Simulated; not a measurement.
**CH3ClF3MoN: single points with varied inputs**

How do the results and run time of CH3ClF3MoN respond when the settings are drawn wide?

The runs use an electronic-structure code, Gaussian basis; the settings change from run to run.

## (1) The geometry

The geometry comes from an earlier relaxation with PBE0-D4 in a triple-zeta def2 set; it is a stationary point, not always the lowest conformer. Mo takes a core potential in def2 sets; no spin-orbit term is included.

SMILES `C[N]=[Mo]([F])([F])([F])[Cl]`, 10 atoms, charge 0, spin multiplicity 1.

Atoms are counted from 1 here; the program's logs count them from 0.

Bond lengths: C1–N2 1.412 Å, C1–H8 1.093 Å, C1–H9 1.094 Å, C1–H10 1.093 Å, N2–Mo3 1.672 Å, Mo3–F4 1.857 Å, Mo3–F5 1.854 Å, Mo3–F6 1.854 Å, Mo3–Cl7 2.288 Å. Angles: N2–C1–H8 109.8°, N2–C1–H9 109.1°, N2–C1–H10 109.8°, H8–C1–H9 109.3°, H8–C1–H10 109.6°, H9–C1–H10 109.3°, C1–N2–Mo3 177.8°, N2–Mo3–F4 105.6°, N2–Mo3–F5 103.4°, N2–Mo3–F6 103.4°, N2–Mo3–Cl7 102.1°, F4–Mo3–F5 85.7°, F4–Mo3–F6 85.7°, F4–Mo3–Cl7 152.3°, F5–Mo3–F6 153.1°, F5–Mo3–Cl7 88.0°, F6–Mo3–Cl7 88.0°.

## (2) PBE-QIDH/def2-mTZVP

The input, in.yaml:

```yaml
crystal:
  periodic: [false, false, false]
  atoms:
    - {symbol: C, position_ang: [0.405390, -1.716003, -0.045843]}
    - {symbol: N, position_ang: [0.024675, -0.356088, -0.019631]}
    - {symbol: Mo, position_ang: [-0.365254, 1.269101, 0.021783]}
    - {symbol: F, position_ang: [-2.195959, 1.350273, -0.277309]}
    - {symbol: F, position_ang: [-0.194368, 1.797692, -1.746727]}
    - {symbol: F, position_ang: [-0.784529, 1.565718, 1.802914]}
    - {symbol: Cl, position_ang: [1.667726, 2.239316, 0.423129]}
    - {symbol: H, position_ang: [-0.125201, -2.264044, 0.737324]}
    - {symbol: H, position_ang: [1.483078, -1.788939, 0.128792]}
    - {symbol: H, position_ang: [0.167643, -2.148127, -1.021533]}
basis:
  gaussian: {orbitals: def2-mTZVP}
hamiltonian: {xc: {name: PBE-QIDH}}
output: {forces: true}
```

Launch:

```sh
> dft run in.yaml --threads 4 --pin off --events-out ev --progress --plain --max-ram 11315MiB
```

Log, cut to the lines that bear on the results:

```text
Functional definition: PBE-QIDH
  name "PBE-QIDH"
  cite "Brémond, Sancho-García, Pérez-Jiménez & Adamo, J. Chem. Phys. 141, 031101 (2014) doi:10.1063/1.4890314"
  cite "Perdew, Burke & Ernzerhof, Phys. Rev. Lett. 77, 3865 (1996) doi:10.1103/PhysRevLett.77.3865"
[...]
1442 factors; integrals over basis functions are off by at most 1.1e-3 eV
[...]
mean field -25073.36649835 eV, -921.4292234763 hartree, gradient 6.9e-6 eV, S^2 0.000000; 0 other end points of the search recorded, 0 dependent functions left out
10 core orbitals not correlated: weight in the atoms' cores, before any rotation towards them, 1.000 or more for the frozen orbitals, at most 0.000 for the correlated occupied ones
reference -25073.36651623 eV, -921.4292241331 hartree; 27, 27 occupied and 122, 122 virtual orbitals, 1442 factors
second order -46.56601881 eV of doubles, -0.00000000 eV of singles
[...]
Total energy: -25088.88852250 eV, -921.9996473423 hartree
Atom 0 at     0.405390    -1.716003    -0.045843 Å, force     0.179414    -0.557402    -0.006489 eV/Å
Atom 1 at     0.024675    -0.356088    -0.019631 Å, force     0.193480    -0.935451    -0.029492 eV/Å
Atom 2 at    -0.365254     1.269101     0.021783 Å, force    -0.058210     1.045723     0.058823 eV/Å
Atom 3 at    -2.195959     1.350273    -0.277309 Å, force    -0.484888    -0.078690    -0.085785 eV/Å
Atom 4 at    -0.194368     1.797692    -1.746727 Å, force     0.064756     0.091555    -0.597171 eV/Å
Atom 5 at    -0.784529     1.565718     1.802914 Å, force    -0.133009     0.013856     0.592841 eV/Å
Atom 6 at     1.667726     2.239316     0.423129 Å, force     0.351935     0.090169     0.064456 eV/Å
Atom 7 at    -0.125201    -2.264044     0.737324 Å, force     0.076280     0.147722    -0.146323 eV/Å
Atom 8 at     1.483078    -1.788939     0.128792 Å, force    -0.211622     0.056384    -0.031547 eV/Å
Atom 9 at     0.167643    -2.148127    -1.021533 Å, force     0.021865     0.126135     0.180688 eV/Å
Dipole moment:     0.294879    -1.057454    -0.020291 e Å
```

Wall time 8.5 s (4 threads of Intel Xeon Platinum 8488C, shared host); peak memory 0.6 GiB.

Largest force 1.049 eV/Å, dipole 5.27 D.

## (3) HSE06/def2-SVPD

Options: charge -1, multiplicity 2, atoms shaken by 0.08 Å.

The input, in.yaml:

```yaml
crystal:
  periodic: [false, false, false]
  atoms:
    - {symbol: C, position_ang: [0.380920, -1.758480, -0.240821]}
    - {symbol: N, position_ang: [0.011949, -0.159760, -0.061916]}
    - {symbol: Mo, position_ang: [-0.383780, 1.313562, -0.000701]}
    - {symbol: F, position_ang: [-2.235168, 1.258655, -0.394530]}
    - {symbol: F, position_ang: [-0.258893, 1.855556, -1.653463]}
    - {symbol: F, position_ang: [-0.906196, 1.543065, 1.671145]}
    - {symbol: Cl, position_ang: [1.570477, 2.302313, 0.423360]}
    - {symbol: H, position_ang: [-0.100666, -2.324763, 0.591777]}
    - {symbol: H, position_ang: [1.584197, -1.896312, 0.149523]}
    - {symbol: H, position_ang: [0.137068, -2.188956, -0.928076]}
basis:
  gaussian: {orbitals: def2-SVPD}
total_charge: -1
magnetization: {spin_polarized: true, initial_magnetization: 1}
hamiltonian: {xc: {name: HSE06}}
output: {forces: true}
```

The command is unchanged.

Log:

```text
Functional definition: HSE06
  name "HSE06"
  cite "Heyd, Scuseria & Ernzerhof, J. Chem. Phys. 118, 8207 (2003) doi:10.1063/1.1564060"
  cite "Krukau, Vydrov, Izmaylov & Scuseria, J. Chem. Phys. 125, 224106 (2006) doi:10.1063/1.2404663"
  cite "Heyd & Scuseria, J. Chem. Phys. 120, 7274 (2004) doi:10.1063/1.1668634"
  cite "Ernzerhof & Perdew, J. Chem. Phys. 109, 3313 (1998) doi:10.1063/1.476928"
  cite "Perdew, Burke & Ernzerhof, Phys. Rev. Lett. 77, 3865 (1996) doi:10.1103/PhysRevLett.77.3865"
  parent pbe
  parameter a = 0.25
  parameter omega = 0.11/bohr
  # The whole range is PBE's own exchange, as in plane waves. The composition of these papers is wPBEh.
  exchange = pbe_x - a*pbe_x_sr(omega) + a*exact_x_sr(omega)
  correlation = pbe_c
1719 factors; their error is unknown
166 factors; integrals over basis functions are off by at most 5.8e-7 eV
mean field evaluation 1: about -25066.3204 eV, gradient 5.5e1 eV
mean field evaluation 2: about -24903.8205 eV, gradient 1.9e2 eV
mean field evaluation 4: about -25076.8851 eV, gradient 2.6e1 eV
mean field evaluation 8: about -25080.0360 eV, gradient 7.6e-1 eV
mean field evaluation 16: about -25080.1939 eV, gradient 4.4e-3 eV
mean field -25080.19388891 eV, -921.6801254516 hartree, gradient 7.5e-5 eV, S^2 0.753746; 0 other end points of the search recorded, 0 dependent functions left out
the calculation of the forces begins
reference -25080.19394714 eV, -921.6801275912 hartree; 38, 37 occupied and 156, 157 virtual orbitals, 1719 factors
Total energy: -25080.19394714 eV, -921.6801275912 hartree
Atom 0 at     0.380920    -1.758480    -0.240821 Å, force     7.442951    11.497155    18.828432 eV/Å
Atom 1 at     0.011949    -0.159760    -0.061916 Å, force     4.678830   -18.426997    -1.526783 eV/Å
Atom 2 at    -0.383780     1.313562    -0.000701 Å, force    -3.423469     7.922427     0.971354 eV/Å
Atom 3 at    -2.235168     1.258655    -0.394530 Å, force    -1.984419     0.142319    -0.275290 eV/Å
Atom 4 at    -0.258893     1.855556    -1.653463 Å, force     0.594589     2.761279    -6.994977 eV/Å
Atom 5 at    -0.906196     1.543065     1.671145 Å, force    -1.849977     1.299787     6.112843 eV/Å
Atom 6 at     1.570477     2.302313     0.423360 Å, force     2.828232     1.576770     0.720006 eV/Å
Atom 7 at    -0.100666    -2.324763     0.591777 Å, force    -0.173298     0.774558    -0.061606 eV/Å
Atom 8 at     1.584197    -1.896312     0.149523 Å, force    -3.260396     0.598848    -1.816602 eV/Å
Atom 9 at     0.137068    -2.188956    -0.928076 Å, force    -4.853042    -8.146146   -15.957377 eV/Å
Dipole moment:     0.205532    -0.924549    -0.064872 e Å
```

Run time: 7 s. Hardware: 4 threads of Intel Xeon Platinum 8488C, shared host; peak memory 0.99 GiB.

Largest force 23.283 eV/Å, ⟨S²⟩ 0.754.

## (4) rPW86-PBE/def2-TZVP

This run has a grid of angular degree 23, D3(BJ) dispersion.

The input, in.yaml:

```yaml
crystal:
  periodic: [false, false, false]
  atoms:
    - {symbol: C, position_ang: [0.405390, -1.716003, -0.045843]}
    - {symbol: N, position_ang: [0.024675, -0.356088, -0.019631]}
    - {symbol: Mo, position_ang: [-0.365254, 1.269101, 0.021783]}
    - {symbol: F, position_ang: [-2.195959, 1.350273, -0.277309]}
    - {symbol: F, position_ang: [-0.194368, 1.797692, -1.746727]}
    - {symbol: F, position_ang: [-0.784529, 1.565718, 1.802914]}
    - {symbol: Cl, position_ang: [1.667726, 2.239316, 0.423129]}
    - {symbol: H, position_ang: [-0.125201, -2.264044, 0.737324]}
    - {symbol: H, position_ang: [1.483078, -1.788939, 0.128792]}
    - {symbol: H, position_ang: [0.167643, -2.148127, -1.021533]}
basis:
  gaussian: {orbitals: def2-TZVP, final_grid: {core_spheres: 8, valence_spheres: 7, degree: 23}}
hamiltonian: {xc: {name: rPW86-PBE}, dispersion: d3bj}
```

Launched as before.

Log:

```text
Functional definition: rPW86-PBE
  name "rPW86-PBE"
  cite "Murray, Lee & Langreth, J. Chem. Theory Comput. 5, 2754 (2009) doi:10.1021/ct900365q"
  cite "Perdew, Burke & Ernzerhof, Phys. Rev. Lett. 77, 3865 (1996) doi:10.1103/PhysRevLett.77.3865"
  parent pbe
  exchange = rpw86_x
  correlation = pbe_c
1499 factors; their error is unknown
mean field evaluation 1: about -25124.1865 eV, gradient 1.2e2 eV
mean field evaluation 2: about -24765.8918 eV, gradient 3.8e2 eV
mean field evaluation 4: about -25122.0181 eV, gradient 1.2e2 eV
mean field evaluation 8: about -25148.9055 eV, gradient 2.2e0 eV
mean field evaluation 16: about -25148.8918 eV, gradient 3.0e-2 eV
mean field -25148.89176547 eV, -924.2047258498 hartree, gradient 3.5e-5 eV, S^2 0.000000; 0 other end points of the search recorded, 0 dependent functions left out
reference -25148.89192721 eV, -924.2047317938 hartree; 37, 37 occupied and 213, 213 virtual orbitals, 1499 factors
Total energy: -25149.16392966 eV, -924.2147276993 hartree
```

Run time: 1.6 s. Hardware: 4 threads of Intel Xeon Platinum 8488C, shared host; peak memory 0.35 GiB.

## (5) r2SCAN50/ANO-RCC-VTZP

Set apart from the defaults: D4 dispersion, the search for lower states set to full.

Edit in.yaml of step 4 so:

```diff
@@ -14,3 +14,5 @@
 basis:
-  gaussian: {orbitals: def2-TZVP, final_grid: {core_spheres: 8, valence_spheres: 7, degree: 23}}
-hamiltonian: {xc: {name: rPW86-PBE}, dispersion: d3bj}
+  gaussian: {orbitals: ANO-RCC-VTZP}
+hamiltonian: {xc: {name: r2SCAN50}, dispersion: d4}
+scf: {lower_state_search: full}
+output: {forces: true}
```

The command is unchanged.

Log:

```text
Functional definition: r2SCAN50
  name "r2SCAN50"
  cite "Bursch, Neugebauer, Ehlert & Grimme, J. Chem. Phys. 156, 134105 (2022) doi:10.1063/5.0086040"
  cite "Furness, Kaplan, Ning, Perdew & Sun, J. Phys. Chem. Lett. 11, 8208 (2020) doi:10.1021/acs.jpclett.0c02405"
  cite "Furness, Kaplan, Ning, Perdew & Sun, J. Phys. Chem. Lett. 11, 9248 (2020) doi:10.1021/acs.jpclett.0c03077"
  parent r2scan
  parameter a = 0.5
  parameter k0 = 0.174
  parameter k1 = 0.065
  parameter a1 = 4.9479
  exchange = (1 - a)*r2scan_x(k0 = k0, k1 = k1, a1 = a1) + a*exact_x
  correlation = r2scan_c
1889 factors; integrals over basis functions are off by at most 1.2e-3 eV
mean field evaluation 1: about -133444.5845 eV, gradient 9.0e1 eV
mean field evaluation 2: about -133444.8173 eV, gradient 9.0e1 eV
mean field evaluation 4: about -133457.4820 eV, gradient 2.5e1 eV
mean field evaluation 8: about -133458.3202 eV, gradient 9.2e-1 eV
mean field evaluation 16: about -133458.3421 eV, gradient 3.2e-3 eV
mean field evaluation 32: about -133446.0104 eV, gradient 7.8e1 eV
mean field evaluation 64: about -133458.3391 eV, gradient 7.6e-1 eV
mean field evaluation 96: about -133458.3421 eV, gradient 3.3e-3 eV
mean field -133458.34206445 eV, -4904.5036095553 hartree, gradient 3.8e-5 eV, S^2 0.000000; 3 other end points of the search recorded, 0 dependent functions left out
the calculation of the forces begins
reference -133458.34207994 eV, -4904.5036101245 hartree; 51, 51 occupied and 243, 243 virtual orbitals, 1889 factors
Total energy: -133458.43242033 eV, -4904.5069300724 hartree
Relativity: scalar
Atom 0 at     0.405390    -1.716003    -0.045843 Å, force     0.070670    -0.236070    -0.003534 eV/Å
Atom 1 at     0.024675    -0.356088    -0.019631 Å, force    -0.398072     1.644824     0.040751 eV/Å
Atom 2 at    -0.365254     1.269101     0.021783 Å, force    -0.083051    -1.438348    -0.107765 eV/Å
Atom 3 at    -2.195959     1.350273    -0.277309 Å, force     0.752755    -0.007173     0.124691 eV/Å
Atom 4 at    -0.194368     1.797692    -1.746727 Å, force    -0.080605    -0.205831     0.766697 eV/Å
Atom 5 at    -0.784529     1.565718     1.802914 Å, force     0.175167    -0.105278    -0.771221 eV/Å
Atom 6 at     1.667726     2.239316     0.423129 Å, force    -0.306850    -0.120002    -0.058789 eV/Å
Atom 7 at    -0.125201    -2.264044     0.737324 Å, force     0.166651     0.222648    -0.259901 eV/Å
Atom 8 at     1.483078    -1.788939     0.128792 Å, force    -0.365811     0.061269    -0.056885 eV/Å
Atom 9 at     0.167643    -2.148127    -1.021533 Å, force     0.069147     0.183960     0.325958 eV/Å
Dipole moment:     0.297891    -0.986329    -0.015136 e Å
```

Run time: 56 s. Hardware: 4 threads of Intel Xeon Platinum 8488C, shared host; peak memory 1.6 GiB.

Largest force 1.693 eV/Å, dipole 4.95 D.

[end of part 1 of 2]
